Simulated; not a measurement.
**GaAs: a line through an energy map**

Aim: follow the energy of GaAs (P6_3mc, No. 186; 4 atoms in the cell) along one coordinate, equal normal strain along x and y, with the other held at amplitude of mode 4 (56 cm⁻¹) = −0.308 Å.

Method: DFT PBE, scalar-relativistic, plane waves, PAW.

2 further runs of the same task are left out: 1 that didn't finish, 1 set aside as unsound or not needed.

### Step 1. The starting structure

It takes space group P6_3mc (No. 186, hexagonal). Conventional cell: a = 4.050 Å, b = 4.050 Å, c = 6.673 Å, α = 90.00°, β = 90.00°, γ = 120.00°. Ga (site symmetry 3m) has 4 As at 2.48 to 2.50 Å as nearest neighbours. As (site symmetry 3m) is surrounded by 4 Ga at 2.48 to 2.50 Å.

As a file:

```cif
data_structure
_symmetry_space_group_name_H-M 'P6_3mc'
_symmetry_Int_Tables_number 186
_cell_length_a 4.0495
_cell_length_b 4.0495
_cell_length_c 6.6735
_cell_angle_alpha 90.000
_cell_angle_beta 90.000
_cell_angle_gamma 120.000
_cell_volume 94.77
loop_
_atom_site_label
_atom_site_type_symbol
_atom_site_symmetry_multiplicity
_atom_site_Wyckoff_symbol
_atom_site_fract_x
_atom_site_fract_y
_atom_site_fract_z
_atom_site_occupancy
Ga1 Ga 2 b 0.33333 0.66667 0.99991 1
As1 As 2 b 0.33333 0.66667 0.37409 1
```

It goes back to an entry of the Materials Project, which need not be the stable form.

This cell was relaxed beforehand with the same method: volume 23.69 Å³/atom, gap on the mesh 0.18 eV.

### Step 2. What is varied

The energy is mapped over a normal mode and a strain (zone-centre modes of the cell shown) (x along [1 0 0], y along [1 2 0], z along [0 0 1] of the conventional cell).

The axes are (1) amplitude of mode 4 (56 cm⁻¹), largest displacement in the unstrained cell: 5 values from −0.308 Å; (2) equal normal strain along x and y: 5 values from −4 to 4 %.

Nothing else is relaxed (the pattern is fixed in fractional coordinates). Energies count from the relaxed high-symmetry cell. Points are written as (first, second).

The modes come from a phonon run on the reference cell, made beforehand.

Displacement patterns for an amplitude of 1 (Å):

```csv
atom,x1,y1,z1
Ga1,1.000,0.000,0.000
Ga2,-1.000,0.000,0.000
As3,-0.948,0.000,0.000
As4,0.948,0.000,0.000
```

### Step 3. Grid point (−0.308 Å, −4 %)

input.yaml reads:

```yaml
crystal:
  lattice:
    - [3.8875533806, 0.0, 0.0]
    - [-1.9437766903, 3.3667199862, 0.0]
    - [0.0, 0.0, 6.6734502106]
  atoms:
    - { symbol: Ga, position: [0.2572752137, 0.6666666667, 0.9999082722] }
    - { symbol: Ga, position: [0.7427247863, 0.3333333333, 0.4999082722] }
    - { symbol: As, position: [0.4054424661, 0.6666666667, 0.3740917278] }
    - { symbol: As, position: [0.5945575339, 0.3333333333, 0.8740917278] }
basis:
  ecutwfc: 420
kpoints:
  mp_grid: { grid: [9, 9, 6] }
hamiltonian:
  xc: pbe
  pseudopotentials: { kind: paw, paw: { folder: soft_1 } }
scf:
  occupations: { method: gaussian, width: 0.03 }
output:
  forces: true
  stress: true
  eigenvalues: true
```

On the command line:

```sh
> dft run input.yaml --threads 1 --pin off --max-ram 2048MiB --backend cpu --events-out ev --progress --plain --runs-dir out
```

Standard output (excerpt; [...] marks lines left out):

```text
Warning: RAYON_NUM_THREADS=1 ignored (pool sized by the plan → 1); use --threads N
[...]
Pseudopotentials: kind: paw
Pseudopotential: Ga, paw, valence charge 13, recommended cutoff 420 eV (normal), <dir>
Pseudopotential: As, paw, valence charge 15, recommended cutoff 420 eV (normal), <dir>
Functional definition: PBE
[...]
Crystal: 4 atoms, lattice volume = 87.344 Å³
Basis set: ecut = 420 eV, 1715 PW (Γ), exchange–correlation on 54×54×90 points (8 copies of the dense FFT grid, shifted against one another)
Bands: 34, of which v1, the nominal top of the filled ones, is band 28 counted from 1 (27 counted from 0)
Symmetry: 2 space group operations
Space group: P21 (ITA 4), of the structure as read, at distance tolerance 4.4e-5 Å
k-points: 164 of 486 (time reversal used)
[...]
SCF iter   1: F=—  HF=-17279.538637 eV  |F-HF|=—  |Δ(HF+E_count)|=         —  Δρ=4.41e-2  dr2=9.71e-1  ethr=3.10e-3  ⟨swp⟩=6.1  Hψ=21612  notcnv=0
[...]
SCF iter   9: F=-17279.353386 eV  HF=-17279.353386 eV  |F-HF|=1.80e-8  |Δ(HF+E_count)|=   7.79e-7  Δρ=2.89e-6  dr2=9.04e-9  ethr=1.79e-10  ⟨swp⟩=7.8  Hψ=24072  notcnv=0
[...]
SCF converged after 9 iterations
Free energy (F): -17279.353386 eV
[...]
E sigma→0 (E₀):  -17279.353386 eV
Fermi energy:    8.821284 eV
[...]
--- Forces (eV/Å), atoms counted from 1 ---
  atom   1  Ga     0.32540385     0.05286637     0.60927257
  atom   2  Ga    -0.32540385    -0.05286637     0.60927257
  atom   3  As    -0.26144016     0.02091430    -0.60928040
  atom   4  As     0.26144016    -0.02091430    -0.60928040
[...]
--- Stress (GPa, compression-positive) ---
        7.948946      -0.656742       0.000000
       -0.656742       8.979370      -0.000000
        0.000000      -0.000000       0.063436
  P = ⅓ Tr σ = 5.6639 GPa (56.639 kbar)
--- Band table (eV; the first three rows and the last of 164) ---
[...]
```

It took 21 s on 1 thread of Intel Xeon 6975P-C (Granite Rapids), shared host; peak memory 0.65 GiB.

Energy on the map's scale: 343 meV.

### Step 4. Grid point (−0.308 Å, −2 %)

input.yaml: that of step 3 with these lines changed.

```diff
@@ -2,4 +2,4 @@
   lattice:
-    - [3.8875533806, 0.0, 0.0]
-    - [-1.9437766903, 3.3667199862, 0.0]
+    - [3.9685440761, 0.0, 0.0]
+    - [-1.9842720381, 3.4368599859, 0.0]
     - [0.0, 0.0, 6.6734502106]
```

On the command line:

```sh
> dft run input.yaml --threads 1 --pin off --max-ram 2048MiB --backend cpu --events-out ev --progress --plain --runs-dir out
```

Standard output (excerpt; [...] marks lines left out):

```text
Warning: RAYON_NUM_THREADS=1 ignored (pool sized by the plan → 1); use --threads N
[...]
[... 4 set-up lines as earlier in the session ...]
[...]
Crystal: 4 atoms, lattice volume = 91.021 Å³
Basis set: ecut = 420 eV, 1775 PW (Γ), exchange–correlation on 54×54×90 points (8 copies of the dense FFT grid, shifted against one another)
Bands: 34, of which v1, the nominal top of the filled ones, is band 28 counted from 1 (27 counted from 0)
[... 1 set-up line as earlier in the session ...]
Space group: P21 (ITA 4), of the structure as read, at distance tolerance 4.5e-5 Å
k-points: 164 of 486 (time reversal used)
[...]
SCF iter   1: F=—  HF=-17279.667132 eV  |F-HF|=—  |Δ(HF+E_count)|=         —  Δρ=4.30e-2  dr2=9.35e-1  ethr=3.10e-3  ⟨swp⟩=6.1  Hψ=21005  notcnv=0
[...]
SCF iter   9: F=-17279.490599 eV  HF=-17279.490599 eV  |F-HF|=1.08e-8  |Δ(HF+E_count)|=   4.61e-8  Δρ=3.02e-6  dr2=8.17e-9  ethr=1.09e-10  ⟨swp⟩=5.4  Hψ=22200  notcnv=0
[...]
SCF converged after 9 iterations
Free energy (F): -17279.490599 eV
[...]
E sigma→0 (E₀):  -17279.490599 eV
Fermi energy:    8.144801 eV
[...]
--- Forces (eV/Å), atoms counted from 1 ---
  atom   1  Ga     0.30343581     0.05603331     0.40361808
  atom   2  Ga    -0.30343581    -0.05603331     0.40361808
  atom   3  As    -0.28908213     0.02106355    -0.40362820
  atom   4  As     0.28908213    -0.02106355    -0.40362820
[...]
--- Stress (GPa, compression-positive) ---
        3.181799      -0.797152       0.000000
       -0.797152       4.199985       0.000000
        0.000000       0.000000      -0.824396
  P = ⅓ Tr σ = 2.1858 GPa (21.858 kbar)
--- Band table (eV; the first three rows and the last of 164) ---
[...]
```

It took 24 s on 1 thread of Intel Xeon 6975P-C (Granite Rapids), shared host; peak memory 0.67 GiB.

That is 206 meV from the zero.

### Step 5. Grid point (−0.308 Å, 0 %)

input.yaml: that of step 4 with these lines changed.

```diff
@@ -2,4 +2,4 @@
   lattice:
-    - [3.9685440761, 0.0, 0.0]
-    - [-1.9842720381, 3.4368599859, 0.0]
+    - [4.0495347715, 0.0, 0.0]
+    - [-2.0247673858, 3.5069999856, 0.0]
     - [0.0, 0.0, 6.6734502106]
@@ -23 +23,5 @@
   eigenvalues: true
+  write_density: true
+  write_potential: true
+  elf: true
+  volumetric_format: npy
```

On the command line:

```sh
> dft run input.yaml --threads 1 --pin off --max-ram 2048MiB --backend cpu --events-out ev --progress --plain --runs-dir out
```

Standard output:

```text
Warning: RAYON_NUM_THREADS=1 ignored (pool sized by the plan → 1); use --threads N
Engine: dft, x86_64-unknown-linux-gnu
[... 4 set-up lines as earlier in the session ...]
  parameter kappa = 0.804
  parameter beta = 0.06672455060314922
  exchange = pbe_x(kappa = kappa, mu = beta*pi^2/3)
  correlation = pbe_c(beta = beta)
Crystal: 4 atoms, lattice volume = 94.774 Å³
Basis set: ecut = 420 eV, 1811 PW (Γ), exchange–correlation on 60×60×90 points (8 copies of the dense FFT grid, shifted against one another)
Bands: 34, of which v1, the nominal top of the filled ones, is band 28 counted from 1 (27 counted from 0)
[... 1 set-up line as earlier in the session ...]
Space group: P21 (ITA 4), of the structure as read, at distance tolerance 4.6e-5 Å
k-points: 164 of 486 (time reversal used)
Non-local potential: Ga, projectors of the file, l = 0: 2, l = 1: 2, l = 2: 3, l = 3: 1
Non-local potential: As, projectors of the file, l = 0: 2, l = 1: 2, l = 2: 3, l = 3: 1
PAW form: soft (Blöchl's): semilocal exchange-correlation on the pseudo side does not see the compensation charge
PAW one-centre angular grid: Ga, 590 points (default); XC on 64 Gauss nodes
PAW one-centre angular grid: As, 590 points (default); XC on 64 Gauss nodes
Initial density: superposition of atomic densities (chi_scale 0.1, normalization cell, long waves kept (reshape's long-wave potential 0.00 eV rms))
Initial wavefunctions: pseudopotential atomic-orbital guess
Functional: x = pbe(κ = 0.804, μ = 0.2195149727645171), c = pbe(β = 0.06672455060314922)
SCF iter   1: F=—  HF=-17279.700485 eV  |F-HF|=—  |Δ(HF+E_count)|=         —  Δρ=4.16e-2  dr2=8.99e-1  ethr=3.10e-3  ⟨swp⟩=6.1  Hψ=20611  notcnv=0
preconditioner: auto → Resta (q_TF=auto, 2.499 Å⁻¹)  ε∞=3.4  [insulator: Δε(μ)=0.230 eV  Ē_g=14.628 eV  σ=0.030 eV  W_gap=1.00  n_scr=22 (ndim 8)  ℏωp=22.9 eV  f_vac=0.014  D(μ)=0.00/eV (n_scr^D=0)  ε∞_Penn≈3.4]
SCF iter   2: F=—  HF=-17279.590061 eV  |F-HF|=—  |Δ(HF+E_count)|=   1.10e-1  Δρ=2.24e-2  dr2=3.14e-1  ethr=1.60e-3  ⟨swp⟩=2.0  Hψ=7617  notcnv=0  defer=255
SCF iter   3: F=—  HF=-17279.539496 eV  |F-HF|=—  |Δ(HF+E_count)|=   5.06e-2  Δρ=3.77e-3  dr2=1.50e-2  ethr=5.60e-4  ⟨swp⟩=2.5  Hψ=8788  notcnv=0  defer=255
SCF iter   4: F=—  HF=-17279.527525 eV  |F-HF|=—  |Δ(HF+E_count)|=   1.20e-2  Δρ=1.91e-3  dr2=3.74e-3  ethr=2.67e-5  ⟨swp⟩=2.0  Hψ=9002  notcnv=0  defer=255
SCF iter   5: F=—  HF=-17279.530611 eV  |F-HF|=—  |Δ(HF+E_count)|=   3.09e-3  Δρ=5.45e-4  dr2=2.90e-4  ethr=6.67e-6  ⟨swp⟩=2.0  Hψ=7362  notcnv=0  defer=255
SCF iter   6: F=—  HF=-17279.530888 eV  |F-HF|=—  |Δ(HF+E_count)|=   2.77e-4  Δρ=1.13e-4  dr2=1.42e-5  ethr=5.19e-7  ⟨swp⟩=2.0  Hψ=9918  notcnv=0  defer=255
SCF iter   7: F=—  HF=-17279.530921 eV  |F-HF|=—  |Δ(HF+E_count)|=   3.25e-5  Δρ=6.66e-5  dr2=2.72e-6  ethr=2.54e-8  ⟨swp⟩=2.0  Hψ=9977  notcnv=0  defer=255
SCF iter   8: F=—  HF=-17279.530924 eV  |F-HF|=—  |Δ(HF+E_count)|=   2.69e-6  Δρ=2.35e-5  dr2=4.26e-7  ethr=4.86e-9  ⟨swp⟩=2.0  Hψ=9915  notcnv=0  defer=255
SCF iter   9: F=-17279.530924 eV  HF=-17279.530924 eV  |F-HF|=2.27e-8  |Δ(HF+E_count)|=   8.46e-7  Δρ=2.99e-6  dr2=1.08e-8  ethr=1.79e-10  ⟨swp⟩=13.7  Hψ=40720  notcnv=0
SCF 1 converged in 9 iterations: F = -17279.530924 eV  dr2 = 1.08e-8
SCF converged after 9 iterations
Free energy (F): -17279.530924 eV
Harris-Foulkes:  -17279.530924 eV  (|F-HF|=2.27e-8)
Internal energy: -17279.530924 eV  (E = F + TS)
E sigma→0 (E₀):  -17279.530924 eV
Fermi energy:    7.507827 eV
--- Per-component energies (eV) ---
  E_band       = -667.861044
  E_kinetic    = 416.550997
  E_local      = -7422.179695  (includes V_loc(G=0)·N_el)
  E_nonlocal   = -973.288055
  E_hartree    = 4302.923755
  E_xc         = -266.383536
  E_vxc        = -257.983819  (∫ρ·V_xc dr)
  E_paw        = -8008.910284  (= ΣΔE_a)
  E_vpaw       = -1036.809869  (= ΣTr[D̂ρ^β])
  E_aug_tail   = -0.000446  (compensation charges beyond the density's cutoff)
  E_ewald      = -5328.243662
  E_smearing   = -0.000000  (= −TS)
  E_closure    = 0.000000  (closes the sum)
  Σ components = -17279.530924   (vs F -17279.530924, Δ=0.00e0)
--- Forces (eV/Å), atoms counted from 1 ---
  atom   1  Ga     0.28281009     0.05915737     0.24761694
  atom   2  Ga    -0.28281009    -0.05915737     0.24761694
  atom   3  As    -0.31286265     0.02081213    -0.24762989
  atom   4  As     0.31286265    -0.02081213    -0.24762989
  max |Σ_I F_I| component: 2.59e-5 eV/Å
--- Stress (GPa, compression-positive) ---
       -0.582990      -0.913988       0.000000
       -0.913988       0.417233       0.000000
        0.000000       0.000000      -1.503540
  P = ⅓ Tr σ = -0.5564 GPa (-5.564 kbar)
--- Band table (eV; the first three rows and the last of 164) ---
  k-point 0: bands = ["-27.8011", "-27.8005", "-27.7943", "-27.7941", "-27.7898", "-27.7896", "-27.7821", "-27.7818", "-27.7805", "-27.7792", "-7.4519", "-7.4167", "-7.4045", "-7.3969", "-7.3952", "-7.3776", "-7.3513", "-7.3428", "-7.3391", "-7.3322", "-5.0471", "-3.5078", "1.0867", "6.1791", "6.3074", "7.0134", "7.3584", "7.3930", "7.6226", "8.2024", "10.6860", "11.1432", "11.3316", "12.3409"]
  k-point 1: bands = ["-27.8011", "-27.8006", "-27.7943", "-27.7941", "-27.7898", "-27.7896", "-27.7820", "-27.7818", "-27.7804", "-27.7793", "-7.4497", "-7.4189", "-7.4044", "-7.3965", "-7.3955", "-7.3790", "-7.3500", "-7.3424", "-7.3391", "-7.3332", "-4.9740", "-3.6658", "1.3958", "5.9193", "6.3560", "6.4524", "6.9754", "7.3058", "8.2242", "8.5681", "10.8190", "11.1640", "11.3477", "12.2502"]
  k-point 2: bands = ["-27.8010", "-27.8007", "-27.7943", "-27.7941", "-27.7898", "-27.7896", "-27.7820", "-27.7818", "-27.7801", "-27.7795", "-7.4432", "-7.4252", "-7.4037", "-7.3994", "-7.3919", "-7.3825", "-7.3463", "-7.3416", "-7.3394", "-7.3363", "-4.7612", "-4.0305", "2.2086", "4.6367", "6.4878", "6.5201", "6.8542", "7.0691", "8.3597", "8.8806", "11.1561", "11.4267", "11.5650", "12.0497"]
  k-point 163: bands = ["-27.8005", "-27.8005", "-27.7942", "-27.7942", "-27.7889", "-27.7889", "-27.7820", "-27.7820", "-27.7797", "-27.7797", "-7.4754", "-7.4754", "-7.3885", "-7.3885", "-7.3747", "-7.3747", "-7.3422", "-7.3422", "-7.3323", "-7.3323", "-3.2752", "-3.2752", "1.2741", "1.2741", "4.7502", "4.7502", "5.6047", "5.6047", "9.3215", "9.3215", "10.8642", "10.8642", "13.3663", "13.3663"]
```

It took 27 s on 1 thread of Intel Xeon 6975P-C (Granite Rapids), shared host; peak memory 0.67 GiB.

Density in a lattice plane of the grid's cell (edges 4.05 and 6.67 Å, at 0.333 of the third edge), which holds Ga and As.

Ten even steps from ' ' (0.03 e/Å³) to '@' (44.02 e/Å³):
```
                ....        
              ::##++..      
              ::##++..      
                ....        
                            
                            
                            
                            
                  ..--::    
                  ::@@%%..  
                  ..--::    
                            
                            
                            
                            
                            
                            
                            
                            
                            
```
Columns run along the first of these edges and rows up along the second, over one cell in 14 and 20 even steps from the bottom left corner. Atoms in the plane (fractional): Ga at (0.74, 0.50), As at (0.59, 0.87).

ELF in the same plane.

Ten even steps from '0' (0.03) to '9' (0.77):
```
43358986346897
43369972003787
32258872003786
21147886447875
10015788899874
10001479999863
21000146654433
33110123322223
35432333200013
46765543200002
57877764200013
67778885322233
56777876322234
45667764322222
23555432100001
12333200000000
12221000000001
22222122334333
33233466677765
43346887778986
```
Columns run along the first of these edges and rows up along the second, over one cell in 14 and 20 even steps from the bottom left corner. Atoms in the plane (fractional): Ga at (0.74, 0.50), As at (0.59, 0.87).

Both are smooth fields of the valence electrons: close to the nuclei they are not physical.

Outside the cores ELF peaks at 0.80 on the As–Ga line, 1.1 Å from As.

On the map this point reads 166 meV.

(Continued in part 2 of 2.)
